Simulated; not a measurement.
# C3H3CuO2: one molecule under many settings, part 2 of 2

Gaussian basis; the settings change from run to run. The steps go on from the part before.

## 7. B3LYP5/def2-mTZVP

This run has multiplicity 3, finite nuclei.

in.yaml

```yaml
crystal:
  periodic: [false, false, false]
  atoms:
    - {symbol: C, position_ang: [0.547187, 0.219901, 0.404386]}
    - {symbol: C, position_ang: [0.615975, -1.126858, 0.020971]}
    - {symbol: O, position_ang: [-0.176954, -1.808260, -0.689136]}
    - {symbol: Cu, position_ang: [-1.630887, -0.692236, -1.242499]}
    - {symbol: O, position_ang: [-1.476512, 1.097314, -0.579686]}
    - {symbol: C, position_ang: [-0.420372, 1.190271, 0.108228]}
    - {symbol: H, position_ang: [1.366979, 0.563214, 1.024245]}
    - {symbol: H, position_ang: [1.494112, -1.673260, 0.395517]}
    - {symbol: H, position_ang: [-0.231026, 2.183713, 0.540877]}
basis:
  gaussian: {orbitals: def2-mTZVP, nuclear_model: gaussian}
magnetization: {spin_polarized: true, initial_magnetization: 2}
hamiltonian: {xc: {name: B3LYP5}}
output: {forces: true}
```

The run is started by

```console
$ dft run in.yaml --threads 4 --pin off --events-out ev --progress --plain --max-ram 11315MiB
```

The log of the run (excerpt; [...] marks lines left out):

```text
Functional definition: B3LYP5
  name "B3LYP5"
  cite "Stephens, Devlin, Chabalowski & Frisch, J. Phys. Chem. 98, 11623 (1994) doi:10.1021/j100096a001"
  cite "Becke, Phys. Rev. A 38, 3098 (1988) doi:10.1103/PhysRevA.38.3098"
  cite "Lee, Yang & Parr, Phys. Rev. B 37, 785 (1988) doi:10.1103/PhysRevB.37.785"
  cite "Vosko, Wilk & Nusair, Can. J. Phys. 58, 1200 (1980) doi:10.1139/p80-159"
[...]
1423 factors; integrals over basis functions are off by at most 9.6e-4 eV
[...]
mean field -51889.40439361 eV, -1906.9004395635 hartree, gradient 2.3e-5 eV, S^2 2.003244; 7 other end points of the search recorded, 0 dependent functions left out
[...]
reference -51889.40464942 eV, -1906.9004489646 hartree; 34, 32 occupied and 113, 115 virtual orbitals, 1423 factors
Total energy: -51889.40464942 eV, -1906.9004489646 hartree
Atom 0 at     0.547187     0.219901     0.404386 Å, force     0.189386     0.079314     0.142991 eV/Å
Atom 1 at     0.615975    -1.126858     0.020971 Å, force     0.791848     0.027809     0.502323 eV/Å
Atom 2 at    -0.176954    -1.808260    -0.689136 Å, force    -0.038984     0.654581     0.182951 eV/Å
Atom 3 at    -1.630887    -0.692236    -1.242499 Å, force    -1.842034    -0.771395    -1.392807 eV/Å
Atom 4 at    -1.476512     1.097314    -0.579686 Å, force     0.466680    -0.475481     0.140118 eV/Å
Atom 5 at    -0.420372     1.190271     0.108228 Å, force     0.562395     0.539298     0.522466 eV/Å
Atom 6 at     1.366979     0.563214     1.024245 Å, force    -0.021788    -0.009118    -0.016532 eV/Å
Atom 7 at     1.494112    -1.673260     0.395517 Å, force    -0.086405     0.050224    -0.037851 eV/Å
Atom 8 at    -0.231026     2.183713     0.540877 Å, force    -0.021098    -0.095231    -0.043659 eV/Å
Dipole moment:     0.641434     0.268621     0.484996 e Å
```

Run time: 12 s. Hardware: 4 threads of Arm Neoverse V1, shared host; peak memory 0.58 GiB.

Largest force 2.435 eV/Å, dipole 4.07 D, ⟨S²⟩ 2.003.

## 8. SPW92/cc-pVTZ

This run has coordinates scaled by 1.12.

in.yaml

```yaml
crystal:
  periodic: [false, false, false]
  atoms:
    - {symbol: C, position_ang: [0.612849, 0.246289, 0.452912]}
    - {symbol: C, position_ang: [0.689891, -1.262081, 0.023488]}
    - {symbol: O, position_ang: [-0.198189, -2.025251, -0.771833]}
    - {symbol: Cu, position_ang: [-1.826594, -0.775304, -1.391599]}
    - {symbol: O, position_ang: [-1.653693, 1.228992, -0.649249]}
    - {symbol: C, position_ang: [-0.470817, 1.333104, 0.121215]}
    - {symbol: H, position_ang: [1.531016, 0.630800, 1.147154]}
    - {symbol: H, position_ang: [1.673405, -1.874051, 0.442979]}
    - {symbol: H, position_ang: [-0.258749, 2.445759, 0.605782]}
basis:
  gaussian: {orbitals: cc-pVTZ}
hamiltonian: {xc: {name: SPW92}}
output: {forces: true}
```

Launched as before.

The log of the run (excerpt; [...] marks lines left out):

```text
Functional definition: SPW92
  name "SPW92"
  cite "Dirac, Proc. Camb. Phil. Soc. 26, 376 (1930) doi:10.1017/S0305004100016108"
  cite "Slater, Phys. Rev. 81, 385 (1951) doi:10.1103/PhysRev.81.385"
  cite "Perdew & Wang, Phys. Rev. B 45, 13244 (1992) doi:10.1103/PhysRevB.45.13244"
[...]
1537 factors; their error is unknown
[...]
mean field -51762.97564683 eV, -1902.2542688160 hartree, gradient 2.0e-5 eV, S^2 0.000000; 0 other end points of the search recorded, 0 dependent functions left out
[...]
reference -51762.97569782 eV, -1902.2542706897 hartree; 33, 33 occupied and 227, 227 virtual orbitals, 1537 factors
Total energy: -51762.97569782 eV, -1902.2542706897 hartree
Atom 0 at     0.612849     0.246289     0.452912 Å, force    -1.211163    -0.507207    -0.915849 eV/Å
Atom 1 at     0.689891    -1.262081     0.023488 Å, force    -1.973123     0.409123    -1.101084 eV/Å
Atom 2 at    -0.198189    -2.025251    -0.771833 Å, force     2.504774     4.238540     2.903395 eV/Å
Atom 3 at    -1.826594    -0.775304    -1.391599 Å, force     1.927226     0.807080     1.457358 eV/Å
Atom 4 at    -1.653693     1.228992    -0.649249 Å, force     4.907994    -1.134177     2.700749 eV/Å
Atom 5 at    -0.470817     1.333104     0.121215 Å, force    -1.042975    -1.672256    -1.178467 eV/Å
Atom 6 at     1.531016     0.630800     1.147154 Å, force    -2.204520    -0.923209    -1.666921 eV/Å
Atom 7 at     1.673405    -1.874051     0.442979 Å, force    -2.344086     1.380481    -1.024414 eV/Å
Atom 8 at    -0.258749     2.445759     0.605782 Å, force    -0.564128    -2.598375    -1.174768 eV/Å
Dipole moment:     0.040539     0.016979     0.030626 e Å
```

Run time: 2.6 s. Hardware: 4 threads of Arm Neoverse V1, shared host; peak memory 0.39 GiB.

Largest force 5.716 eV/Å, dipole 0.26 D.

## 9. revPBE0/x2c-TZVPPall

Set apart from the defaults: charge -1, multiplicity 2, D4 dispersion, high accuracy.

in.yaml

```yaml
crystal:
  periodic: [false, false, false]
  atoms:
    - {symbol: C, position_ang: [0.547187, 0.219901, 0.404386]}
    - {symbol: C, position_ang: [0.615975, -1.126858, 0.020971]}
    - {symbol: O, position_ang: [-0.176954, -1.808260, -0.689136]}
    - {symbol: Cu, position_ang: [-1.630887, -0.692236, -1.242499]}
    - {symbol: O, position_ang: [-1.476512, 1.097314, -0.579686]}
    - {symbol: C, position_ang: [-0.420372, 1.190271, 0.108228]}
    - {symbol: H, position_ang: [1.366979, 0.563214, 1.024245]}
    - {symbol: H, position_ang: [1.494112, -1.673260, 0.395517]}
    - {symbol: H, position_ang: [-0.231026, 2.183713, 0.540877]}
basis:
  gaussian: {orbitals: x2c-TZVPPall}
total_charge: -1
magnetization: {spin_polarized: true, initial_magnetization: 1}
hamiltonian: {xc: {name: revPBE0}, dispersion: d4}
accuracy: high
output: {forces: true}
```

The command is unchanged.

The log of the run (excerpt; [...] marks lines left out):

```text
Functional definition: revPBE0
  name "revPBE0"
  cite "Zhang & Yang, Phys. Rev. Lett. 80, 890 (1998) doi:10.1103/PhysRevLett.80.890"
  cite "Adamo & Barone, J. Chem. Phys. 110, 6158 (1999) doi:10.1063/1.478522"
  cite "Perdew, Burke & Ernzerhof, Phys. Rev. Lett. 77, 3865 (1996) doi:10.1103/PhysRevLett.77.3865"
[...]
4656 factors; integrals over basis functions are off by at most 3.4e-8 eV
[...]
mean field -52283.12575012 eV, -1921.3694325416 hartree, gradient 7.0e-8 eV, S^2 0.753987; 3 other end points of the search recorded, 0 dependent functions left out
[...]
reference -52283.12575399 eV, -1921.3694326837 hartree; 34, 33 occupied and 227, 228 virtual orbitals, 4656 factors
Total energy: -52283.76659493 eV, -1921.3929831537 hartree
Relativity: scalar
Atom 0 at     0.547187     0.219901     0.404386 Å, force     0.208252     0.087211     0.157234 eV/Å
Atom 1 at     0.615975    -1.126858     0.020971 Å, force    -0.346747    -0.504485    -0.376066 eV/Å
Atom 2 at    -0.176954    -1.808260    -0.689136 Å, force     0.968280     0.141153     0.648574 eV/Å
Atom 3 at    -1.630887    -0.692236    -1.242499 Å, force    -1.436703    -0.601663    -1.086295 eV/Å
Atom 4 at    -1.476512     1.097314    -0.579686 Å, force     0.769435     0.586577     0.664897 eV/Å
Atom 5 at    -0.420372     1.190271     0.108228 Å, force    -0.617965     0.100458    -0.352464 eV/Å
Atom 6 at     1.366979     0.563214     1.024245 Å, force     0.072566     0.030395     0.054817 eV/Å
Atom 7 at     1.494112    -1.673260     0.395517 Å, force     0.225916     0.002973     0.141816 eV/Å
Atom 8 at    -0.231026     2.183713     0.540877 Å, force     0.156966     0.157382     0.147488 eV/Å
Dipole moment:     0.990398     0.414759     0.748871 e Å
```

It took 84 s on 4 threads of Arm Neoverse V1, shared host; peak memory 2.6 GiB.

Largest force 1.899 eV/Å, ⟨S²⟩ 0.754.

## 10. RPA/cc-pVDZ

This run has unrestricted orbitals, correlated electrons set to outside_noble_gas.

Changes to in.yaml since step 9:

```diff
@@ -13,7 +13,5 @@
 basis:
-  gaussian: {orbitals: x2c-TZVPPall}
-total_charge: -1
-magnetization: {spin_polarized: true, initial_magnetization: 1}
-hamiltonian: {xc: {name: revPBE0}, dispersion: d4}
-accuracy: high
-output: {forces: true}
+  gaussian: {orbitals: cc-pVDZ}
+magnetization: {spin_polarized: true, initial_magnetization: 0}
+hamiltonian: {xc: {name: HF}}
+correlation: {method: rpa, electrons: outside_noble_gas}
```

Launched as before.

The log of the run (excerpt; [...] marks lines left out):

```text
Functional definition: HF
  name "HF"
  cite "Fock, Z. Phys. 61, 126 (1930) doi:10.1007/BF01340294"
  parent pbe
[...]
1245 factors; integrals over basis functions are off by at most 9.1e-4 eV
[...]
mean field -51812.74703590 eV, -1904.0833336279 hartree, gradient 1.3e-6 eV, S^2 0.000000; 7 other end points of the search recorded, 0 dependent functions left out
14 core orbitals not correlated: weight in the atoms' cores, before any rotation towards them, 1.000 or more for the frozen orbitals, at most 0.000 for the correlated occupied ones
reference -51812.74703590 eV, -1904.0833336279 hartree; 19, 19 occupied and 95, 95 virtual orbitals, 1245 factors
Total energy: -51845.85135984 eV, -1905.2998950939 hartree
```

It took 15 s on 4 threads of Arm Neoverse V1, shared host; peak memory 0.44 GiB.

⟨S²⟩ 0.000.

## 11. The runs in one table

```csv
level,charge,multiplicity,geometry,functions,energy (eV),time
B2PLYP/def2-SVPD,0,1,relaxed,164,-51868.949,18 s
wPBEh/def2-SVP,0,1,relaxed,116,-51869.168,4.6 s
PBEsol/def2-SVP,0,1,relaxed,116,-51805.491,2.6 s
wB97M-V/cc-pVDZ,0,1,relaxed,128,-51891.858,13 s
wB97X/ANO-RCC-VTZP,0,1,relaxed,251,-52290.934,43 s
B3LYP5/def2-mTZVP,0,3,relaxed,147,-51889.405,12 s
SPW92/cc-pVTZ,0,1,scaled,260,-51762.976,2.6 s
revPBE0/x2c-TZVPPall,-1,2,relaxed,261,-52283.767,84 s
RPA/cc-pVDZ,0,1,relaxed,128,-51845.851,15 s
```

## 12. Summary of results

The summary covers parts 1 to 2.

```
                                         quantity                       value
                                             runs                           9
                                         quickest      PBEsol/def2-SVP, 2.6 s
                                          slowest  revPBE0/x2c-TZVPPall, 84 s
spread of total energies, same state and geometry                    485.4 eV
                  dipole, same state and geometry              0.08 to 0.52 D
```

revPBE0/x2c-TZVPPall took 33 times as long as PBEsol/def2-SVP. The jobs differ in tasks and options as well as level. Total energies at one charge and spin differ by 485 eV between levels, so only differences within one level mean anything. Some of these runs are scalar-relativistic and others not, which shifts the totals of all-electron atoms past neon by several eV an atom and more; core potentials, where a basis has them, take the core out of the total altogether. At the PBE0-D4/def2-TZVP geometry and in the same state, the sound runs without point charges leave forces up to 0.71 eV/Å (B2PLYP/def2-SVPD), against 5.7 eV/Å where the atoms were moved.
